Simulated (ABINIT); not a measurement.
# InAu3 (P-6m2) in ABINIT: optical spectrum with LDA

Aim: the optical spectrum of InAu3 with LDA.

Everything below comes from runs of ABINIT 10.8.3 (patched build). Logs are shortened: lines on timing, memory, paths and dates and some standing lists are left out, and cuts for length are marked. The log counts tension as positive stress, the text compression.

**1. Starting point**

It takes space group P-6m2 (No. 187, hexagonal). The conventional cell has a = 3.161 Å, b = 3.161 Å, c = 9.058 Å, α = 90.00°, β = 90.00°, γ = 120.00°. Au (site symmetry 3m) is surrounded by 3 In at 2.90 Å and 9 Au at 2.92 to 3.16 Å. Au (site symmetry -6m2) has 12 Au at 2.92 to 3.16 Å as nearest neighbours. In (site symmetry -6m2) has 6 Au at 2.90 Å and 6 In at 3.16 Å as nearest neighbours.

The cell comes from a database or a generator and needn't be the stable form of this composition.

**2. Optical spectrum, LDA**

Input file run.abi:

```
# Datasets
ndtset 3

# Pseudopotentials
pp_dirpath "./"
pseudos "Au.hgh, In.hgh"

# Structure
acell 3*1.0
rprim
     5.9726491143     0.0000000000     0.0000000000
    -2.9863245571     5.1724658608     0.0000000000
     0.0000000000     0.0000000000    17.1163361033
ntypat 2
znucl 79 49
natom 4
typat 1 1 1 2
xred
            1/3            2/3   0.7516050000
            1/3            2/3   0.2483950000
            2/3            1/3            1/2
            2/3            1/3            0.0

# Plane-wave basis
ecut 408.170794 eV

# k points
ngkpt 16 16 4
nshiftk 1
shiftk 0.0 0.0 0.5
istwfk *1

# Exchange and correlation
ixc 7

# Bands and occupations
occopt 3
tsmear 0.00099958

# SCF cycle
nstep 80

# Output
iomode 3
prteig 0
prtebands 0

# Dataset 1: ground state
nband1 7
tolvrs1 1.0e-12
prtden1 1
prtwf1 0
kptopt1 1

# Dataset 2: empty bands at fixed density
iscf2 -3
getden2 1
nband2 15
nbdbuf2 4
tolwfr2 1.0e-12
nstep2 120
prtden2 0
kptopt2 1

# Dataset 3: wave functions and velocity matrix elements in the full zone
optdriver3 8
wfk_task3 "wfk_optics_fullbz"
getwfk3 2
nband3 11
kptopt3 1
prtevk3 1
inclvkb3 2
```

Input file optic.abi:

```
&FILES
 ddkfile_1 = 'runo_DS3_1_EVK.nc',
 ddkfile_2 = 'runo_DS3_2_EVK.nc',
 ddkfile_3 = 'runo_DS3_3_EVK.nc',
 wfkfile = 'runo_DS3_WFK.nc'
/
&PARAMETERS
 broadening = 0.001837,
 domega = 0.002,
 maxomega = 0.8,
 scissor = 0.000000,
 tolerance = 0.002
/
&COMPUTATIONS
 num_lin_comp = 2,
 lin_comp = 11,33,
 num_nonlin_comp = 0
/
```

Potentials or basis: HGH LDA.

Command:

```bash
$ abinit run.abi > log 2>&1
$ optic optic.abi > optic.log 2>&1
```

run.abo:

```text
.Version 10.8.3 of ABINIT
 DATASET    1 : space group P-6 m 2 (#187); Bravais hP (primitive hexag.)
================================================================================
 Values of the parameters that define the memory need for DATASET  1.
     intxc =       0    ionmov =       0      iscf =       7    lmnmax =       6
     lnmax =       6     mgfft =      60  mpssoang =       3    mqgrid =    3001
     natom =       4  nloc_mem =       1    nspden =       1   nspinor =       1
    nsppol =       1      nsym =      12    n1xccc =       0    ntypat =       2
    occopt =       3   xclevel =       1
       mpw =        1480          nfft =       34560          nkpt =          60
================================================================================
================================================================================
[... 13 lines left out ...]
 DATASET    3 : space group P-6 m 2 (#187); Bravais hP (primitive hexag.)
================================================================================
 Values of the parameters that define the memory need for DATASET  3.
     intxc =       0    ionmov =       0      iscf =       7    lmnmax =       6
     lnmax =       6     mgfft =      60  mpssoang =       3    mqgrid =    3001
     natom =       4  nloc_mem =       1    nspden =       1   nspinor =       1
    nsppol =       1      nsym =      12    n1xccc =       0    ntypat =       2
    occopt =       3   xclevel =       1
       mpw =        1480          nfft =       34560          nkpt =          60
================================================================================
================================================================================

--------------------------------------------------------------------------------
------------- Echo of variables that govern the present computation ------------
--------------------------------------------------------------------------------
 -outvars: echo values of preprocessed input variables --------
            acell      1.0000000000E+00  1.0000000000E+00  1.0000000000E+00 Bohr
              amu      1.96966540E+02  1.14820000E+02
             ecut      1.50000000E+01 Hartree
           getden1          0
           getden2          1
           getden3          0
           getwfk1          0
           getwfk2          0
           getwfk3          2
             iscf1          7
             iscf2         -3
             iscf3          7
              ixc           7
           jdtset        1    2    3
                       outvar_i_n : Printing only first  50 k-points.
         kptrlatt       16    0    0      0   16    0      0    0    4
          kptrlen      6.84653444E+01
            natom           4
            nband1          7
            nband2         15
            nband3         11
           nbdbuf1          0
           nbdbuf2          4
           nbdbuf3          0
           ndtset           3
            ngfft          24      24      60
             nkpt          60
            nstep1         80
            nstep2        120
            nstep3         80
             nsym          12
           ntypat           2
                       prtocc : prtvol=0, do not print more k-points.
                       prtocc : prtvol=0, do not print more k-points.
                       prtocc : prtvol=0, do not print more k-points.
           occopt           3
        optdriver1          0
        optdriver2          0
        optdriver3          8
           prtden1          1
           prtden2          0
           prtden3          1
        prtebands           0
           prteig           0
           prtevk1          0
           prtevk2          0
           prtevk3          1
            prtwf1          0
            prtwf2          1
            prtwf3          1
            rprim      5.9726491143E+00  0.0000000000E+00  0.0000000000E+00
                      -2.9863245571E+00  5.1724658608E+00  0.0000000000E+00
                       0.0000000000E+00  0.0000000000E+00  1.7116336103E+01
           shiftk      0.00000000E+00  0.00000000E+00  5.00000000E-01
          spgroup         187
           tolvrs1     1.00000000E-12
           tolvrs2     0.00000000E+00
           tolvrs3     0.00000000E+00
           tolwfr1     0.00000000E+00
           tolwfr2     1.00000000E-12
           tolwfr3     0.00000000E+00
           tsmear      9.99580000E-04 Hartree
            typat      1  1  1  2
         wfk_task1          0
         wfk_task2          0
         wfk_task3          7
                       outvars : Printing only first  50 k-points.
           xangst      1.7639047047E-11  1.8247673706E+00  6.8077186533E+00
[... 256 lines left out ...]
lattice_vectors:
- [  5.9726491,   0.0000000,   0.0000000, ]
- [ -2.9863246,   5.1724659,   0.0000000, ]
- [  0.0000000,   0.0000000,  17.1163361, ]
lattice_lengths: [   5.97265,    5.97265,   17.11634, ]
lattice_angles: [ 90.000,  90.000, 120.000, ] # degrees, (23, 13, 12)
lattice_volume:   5.2878051E+02
convergence: {deltae:  0.000E+00, res2:  0.000E+00, residm:  9.948E-13, diffor:  0.000E+00, }
etotal    :  -3.77211752E+00
entropy   :   0.00000000E+00
fermie    :   5.68664302E-02
cartesian_stress_tensor: null
pressure_GPa: null
xred      :
- [  3.3333E-01,   6.6667E-01,   7.5160E-01, Au]
- [  3.3333E-01,   6.6667E-01,   2.4839E-01, Au]
- [  6.6667E-01,   3.3333E-01,   5.0000E-01, Au]
- [  6.6667E-01,   3.3333E-01,   0.0000E+00, In]
cartesian_forces: null
force_length_stats: {min: null, max: null, mean: null, }
...

 Integrated electronic density in atomic spheres:
 ------------------------------------------------
 Atom  Sphere_radius  Integrated_density
    1        2.00000          0.21548796
    2        2.00000          0.21548796
    3        2.00000          0.18157215
    4        2.00000          0.60842441
================================================================================

 ----iterations are completed or convergence reached----

 Mean square residual over all n,k,spin=   50.624E-14; max=  99.483E-14
 reduced coordinates (array xred) for    4 atoms
       0.333333333333      0.666666666667      0.751605000000
       0.333333333333      0.666666666667      0.248395000000
       0.666666666667      0.333333333333      0.500000000000
       0.666666666667      0.333333333333      0.000000000000

 cartesian coordinates (angstrom) at end:
    1      0.00000000001764     1.82476737056814     6.80771865327356
    2      0.00000000001764     1.82476737056814     2.24985634060429
    3      1.58029489894050     0.91238368528407     4.52878749693893
    4      1.58029489894050     0.91238368528407     0.00000000000000
 length scales=  1.000000000000  1.000000000000  1.000000000000 bohr
              =  0.529177210544  0.529177210544  0.529177210544 angstroms
 Eigenvalues (hartree) for nkpt=  60  k points:
 kpt#   1, nband= 15, wtk=  0.00195, kpt=  0.0000  0.0000  0.1250 (reduced coord)
  -0.28870   -0.17396   -0.14369    0.05031    0.18274    0.47050    0.50781    0.50781
   0.54595    0.57578    0.58590    0.58590    0.59208    0.60199    0.60199
      occupation numbers for kpt#   1
   2.00000    2.00000    2.00000    1.99718    0.00000    0.00000    0.00000    0.00000
   0.00000    0.00000    0.00000    0.00000    0.00000    0.00000    0.00000
 prteigrs : prtvol=0 or 1, do not print more k-points.

--- !EnergyTerms
iteration_state     : {dtset: 2, }
comment             : Components of total free energy in Hartree
kinetic             :  1.22931336382388E+00
hartree             :  3.99982418123180E-01
xc                  : -1.27798440297310E+00
Ewald energy        : -2.50267564242633E+00
psp_core            : -7.52989133207375E-01
local_psp           : -3.23672395016856E-01
non_local_psp       : -5.43999447852639E-01
internal            : -3.77202523952924E+00
'-kT*entropy'       : -9.22488501681292E-05
total_energy        : -3.77211748837941E+00
...

--- !EnergyTermsDC
iteration_state     : {dtset: 2, }
comment             : '"Double-counting" decomposition of free energy'
band_energy         : -5.01737978703455E-01
Ewald energy        : -2.50267564242633E+00
psp_core            : -7.52989133207375E-01
xc_dc               : -1.46225164268965E-02
internal            : -3.77202527076405E+00
'-kT*entropy'       : -9.22488501681292E-05
total_energy_dc     : -3.77211751961422E+00
...

================================================================================
== DATASET  3 ==================================================================

--- !DatasetInfo
iteration_state: {dtset: 3, }
dimensions: {natom: 4, nkpt: 60, mband: 11, nsppol: 1, nspinor: 1, nspden: 1, mpw: 1480, }
cutoff_energies: {ecut:  15.0, pawecutdg:  -1.0, }
electrons: {nelect:   6.00000000E+00, charge:   0.00000000E+00, occopt:   3.00000000E+00, tsmear:   9.99580000E-04, }
meta: {optdriver: 8, wfk_task: 7, }
...

 mkfilename : getwfk/=0, take file _WFK from output of DATASET   2.

 Exchange-correlation functional for the present dataset will be:
  LDA: Perdew-Wang 92 LSD fit to Ceperley-Alder data - ixc=7
  J.P.Perdew and Y.Wang, PRB 45, 13244 (1992)

--------------------------------------------------------------------------------

 Computation of velocity matrix elements (DDK)

 Parameters extracted from the Abinit header:
    ecut:     15.0
    nkpt:    1024
    mband:   15
    nsppol:  1
    nspinor: 1
    useylm:  0
    inclvkb: 2
    bmin: 1, bmax: 15
    Computing diagonal and off-diagonal matrix elements
    Between band index bmin: 1, bmax: 15

== END DATASET(S) ==============================================================
================================================================================

 -outvars: echo values of variables after computation  --------
            acell      1.0000000000E+00  1.0000000000E+00  1.0000000000E+00 Bohr
           etotal1    -3.7721175196E+00
           etotal2    -3.7721175196E+00
           etotal3     0.0000000000E+00
            fcart1    -2.6415779334E-31 -1.5251157309E-31  9.7323145877E-03
                      -9.6857857559E-31  1.0675810117E-30 -9.7323145877E-03
                       8.8052597781E-32 -7.6255786549E-31 -0.0000000000E+00
                       1.1446837712E-30 -1.5251157311E-31 -0.0000000000E+00
            fcart3     0.0000000000E+00  0.0000000000E+00  0.0000000000E+00
                       0.0000000000E+00  0.0000000000E+00  0.0000000000E+00
                       0.0000000000E+00  0.0000000000E+00  0.0000000000E+00
                       0.0000000000E+00  0.0000000000E+00  0.0000000000E+00
            rprim      5.9726491143E+00  0.0000000000E+00  0.0000000000E+00
                      -2.9863245571E+00  5.1724658608E+00  0.0000000000E+00
                       0.0000000000E+00  0.0000000000E+00  1.7116336103E+01
           strten1     1.4998055516E-03  1.4998055516E-03  1.9675640468E-03
                       0.0000000000E+00  0.0000000000E+00  0.0000000000E+00
           strten3     0.0000000000E+00  0.0000000000E+00  0.0000000000E+00
                       0.0000000000E+00  0.0000000000E+00  0.0000000000E+00
           xangst      1.7639047047E-11  1.8247673706E+00  6.8077186533E+00
                       1.7639047047E-11  1.8247673706E+00  2.2498563406E+00
                       1.5802948989E+00  9.1238368528E-01  4.5287874969E+00
                       1.5802948989E+00  9.1238368528E-01  0.0000000000E+00
             xred      3.3333333333E-01  6.6666666667E-01  7.5160500000E-01
                       3.3333333333E-01  6.6666666667E-01  2.4839500000E-01
                       6.6666666667E-01  3.3333333333E-01  5.0000000000E-01
                       6.6666666667E-01  3.3333333333E-01  0.0000000000E+00
 Calculation completed.
```

It took 29 s on 1 thread of AMD EPYC 9R45 (Zen 5), shared host; peak memory 0.44 GiB.

Results:

```yaml
Free_energy: -102.6445 eV
Pressure: -48.7 GPa
Largest_force: 0.500 eV/Å
```

Forces in eV/Å, atoms in the order of the input:
```
Au   0.000  0.000  0.500
Au   0.000  0.000 -0.500
Au   0.000  0.000  0.000
In   0.000  0.000  0.000
```

Dielectric function (mean over the directions given):
| energy (eV) | real part | imaginary part |
| --- | --- | --- |
| 0.43 | 137.90 | 76.62 |
| 0.87 | -66.62 | 67.03 |
| 1.42 | -25.87 | 8.03 |
| 1.85 | -4.68 | 9.83 |
| 2.40 | -7.34 | 4.20 |
| 2.83 | -5.97 | 2.83 |
| 3.37 | -3.47 | 1.84 |
| 3.92 | -4.35 | 2.15 |
| 4.35 | -2.95 | 2.01 |
| 4.90 | -2.77 | 1.25 |
| 5.33 | -1.63 | 1.07 |
| 5.88 | -1.34 | 0.64 |
| 6.42 | -0.88 | 0.20 |
| 6.86 | -0.74 | 0.33 |
| 7.40 | -0.46 | 0.28 |
| 7.84 | -0.16 | 0.32 |
| 8.38 | -0.27 | 0.18 |
| 8.93 | -0.06 | 0.16 |
| 9.36 | 0.03 | 0.08 |
| 9.90 | 0.15 | 0.09 |
| 10.34 | 0.23 | 0.07 |
| 10.88 | 0.30 | 0.06 |
| 11.32 | 0.35 | 0.03 |
| 11.86 | 0.43 | 0.05 |
| 12.41 | 0.47 | 0.05 |
| 12.84 | 0.48 | 0.06 |
| 13.39 | 0.53 | 0.03 |
| 13.82 | 0.58 | 0.04 |
| 14.37 | 0.60 | 0.02 |
| 14.91 | 0.63 | 0.01 |
| 15.35 | 0.66 | 0.03 |
| 15.89 | 0.68 | 0.01 |
| 16.33 | 0.70 | 0.01 |
| 16.87 | 0.71 | 0.01 |
| 17.41 | 0.73 | 0.01 |
| 17.85 | 0.75 | 0.01 |
| 18.39 | 0.76 | 0.01 |
| 18.83 | 0.77 | 0.01 |
| 19.38 | 0.79 | 0.00 |
| 19.92 | 0.80 | 0.00 |

Caveat: the intraband (Drude) term is left out; the pressure on the cell as given is tens of GPa; spectra need much finer meshes, so this one isn't converged; independent-particle spectra lack excitons; HGH potentials are hard and often keep d shells in the core, so these values are rough. Spin-orbit coupling is left out, which matters for the levels of Au.
